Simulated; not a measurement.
# InH2+ (triplet): trial inputs and their diagnosis at scale of all distances = 1.000

3 inputs are run for InH2+ (triplet) as typed; the log has to tell whether the result can be used and what must change.

Method: the settings change from run to run; program: unnamed code, Gaussian basis.

12 further runs of the same task are left out: 9 that didn't finish, 3 set aside as unsound or not needed.

### 1 The system

The geometry derives from a PBE0/def2-TZVP stationary point (not a proven minimum). All distances are scaled together. No spin-orbit coupling is included. Elements past krypton take def2 core potentials.

3 atoms, charge 1, spin multiplicity 3.

Atoms are counted from 1 here; the program's logs count them from 0.

Bond lengths: In1–H2 1.966 Å, In1–H3 1.966 Å. Angles: H2–In1–H3 71.1°.

As a file:

```xyz
3

In    0.0000    0.0000   -0.0276
H     0.0000    1.1433    1.5722
H     0.0000   -1.1433    1.5722
```

### 2 Attempt 1

Input file in.yaml:

```yaml
crystal:
  periodic: [false, false, false]
  atoms:
    - {symbol: In, position_ang: [0.000000, 0.000000, -0.027604]}
    - {symbol: H, position_ang: [0.000000, 1.143293, 1.572214]}
    - {symbol: H, position_ang: [0.000000, -1.143293, 1.572214]}
basis:
  gaussian: {orbitals: def2-SVP}
total_charge: 1
magnetization: {spin_polarized: false, initial_magnetization: 3}
hamiltonian: {pseudopotentials: {relativity: none}}
correlation: {method: ccsd, electrons: outside_noble_gas}
output: {forces: true}
```

On the command line:

```
$ dft run in.yaml --threads 1 --pin off --events-out ev --progress --plain --max-ram 2393MiB
```

The log of the run:

```text
Error: a molecule whose nuclei and cores have a total charge of 23 cannot have a net charge of 1 together with 3 unpaired electrons
```

Wall time 0.11 s (1 thread of Intel Xeon at 2.50GHz, shared host).

What is wrong: The run was refused. The number of unpaired electrons doesn't fit the electron count. To mend it, make charge and initial_magnetization agree.

### 3 Attempt 2

Input file in.yaml:

```yaml
crystal:
  periodic: [false, false, false]
  atoms:
    - {symbol: In, position_ang: [0.000000, 0.000000, -0.027604]}
    - {symbol: H, position_ang: [0.000000, 1.143293, 1.572214]}
    - {symbol: H, position_ang: [0.000000, -1.143293, 1.572214]}
basis:
  gaussian: {orbitals: def2-SVP}
total_charge: 1
magnetization: {spin_polarized: false, initial_magnetization: 2}
correlation: {method: mp2, frozen_orbitals: {In: 9}}
```

Launched as before.

The log of the run:

```text
Functional definition: HF
  name "HF"
  cite "Fock, Z. Phys. 61, 126 (1930) doi:10.1007/BF01340294"
  parent pbe
  exchange = exact_x
  correlation = 0
Error: "frozen_orbitals" has no count for H
```

It took 0.2 s on 1 thread of Intel Xeon at 2.50GHz, shared host.

**Diagnosis.** The run was refused. The frozen-orbital counts are incomplete or too large. To mend it, leave frozen_orbitals out, or give each element a count that its core has.

### 4 Attempt 3

Input file in.yaml:

```yaml
crystal:
  periodic: [false, false, false]
  atoms:
    - {symbol: In, position_ang: [0.000000, 1.443293, 1.572214]}
    - {symbol: H, position_ang: [0.000000, 1.143293, 1.572214]}
    - {symbol: H, position_ang: [0.000000, -1.143293, 1.572214]}
basis:
  gaussian: {orbitals: def2-TZVP}
total_charge: 1
magnetization: {spin_polarized: false, initial_magnetization: 2}
correlation: {method: mp2, electrons: outside_noble_gas}
scf: {lower_state_search: off}
```

Launched as before.

The log of the run:

```text
Functional definition: HF
  name "HF"
  cite "Fock, Z. Phys. 61, 126 (1930) doi:10.1007/BF01340294"
  parent pbe
  exchange = exact_x
  correlation = 0
these checks for a lower state are left out or cut short: stability, starts, cluster_reference, orbital_swaps, neighbouring_geometries, increment
587 factors; integrals over basis functions are off by at most 8.6e-4 eV
mean field evaluation 1: about -4730.2923 eV, gradient 2.7e1 eV
mean field evaluation 2: about -4730.3008 eV, gradient 2.7e1 eV
mean field evaluation 4: about -4731.5610 eV, gradient 1.7e0 eV
mean field evaluation 8: about -4731.5874 eV, gradient 1.3e-1 eV
a density is far from that of the atoms, so the factors are made again for it
604 factors; integrals over basis functions are off by at most 8.5e-4 eV
mean field evaluation 16: about -4731.5876 eV, gradient 2.9e-6 eV
mean field -4731.58761691 eV, -173.8826377363 hartree, gradient 3.7e-6 eV, S^2 2.000000; 1 other end points of the search recorded, 0 dependent functions left out
9 core orbitals not correlated: weight in the atoms' cores, before any rotation towards them, 0.960 or more for the frozen orbitals, at most 0.007 for the correlated occupied ones
reference -4731.58761691 eV, -173.8826377363 hartree; 3, 1 occupied and 50, 52 virtual orbitals, 604 factors
second order -1.01040325 eV of doubles, -0.06634783 eV of singles
Total energy: -4732.66436800 eV, -173.9222076089 hartree
Checks for a lower state left out: stability, starts, cluster_reference, orbital_swaps, neighbouring_geometries, increment
```

Run time: 4.1 s. Hardware: 1 thread of Intel Xeon at 2.50GHz, shared host.

**Diagnosis.** The run converged, which proves nothing about the input. One atom lies on top of another. The shortest distance is 0.30 Å, against 1.97 Å in the geometry of step 1. Its energy belongs to another geometry. Fix: restore its position.

### 5 How the runs ended

```
attempt                  level      ended                                                            cause    time
      1  CCSD on ROHF/def2-SVP    refused  the number of unpaired electrons doesn't fit the electron count  0.11 s
      2   MP2 on ROHF/def2-SVP    refused            the frozen-orbital counts are incomplete or too large   0.2 s
      3  MP2 on ROHF/def2-TZVP  converged                                  one atom lies on top of another   4.1 s
```

2 refused, 1 converged. The input that converges on a wrong geometry or spin is the dangerous one: no error points at it, so geometry and ⟨S²⟩ have to be checked.
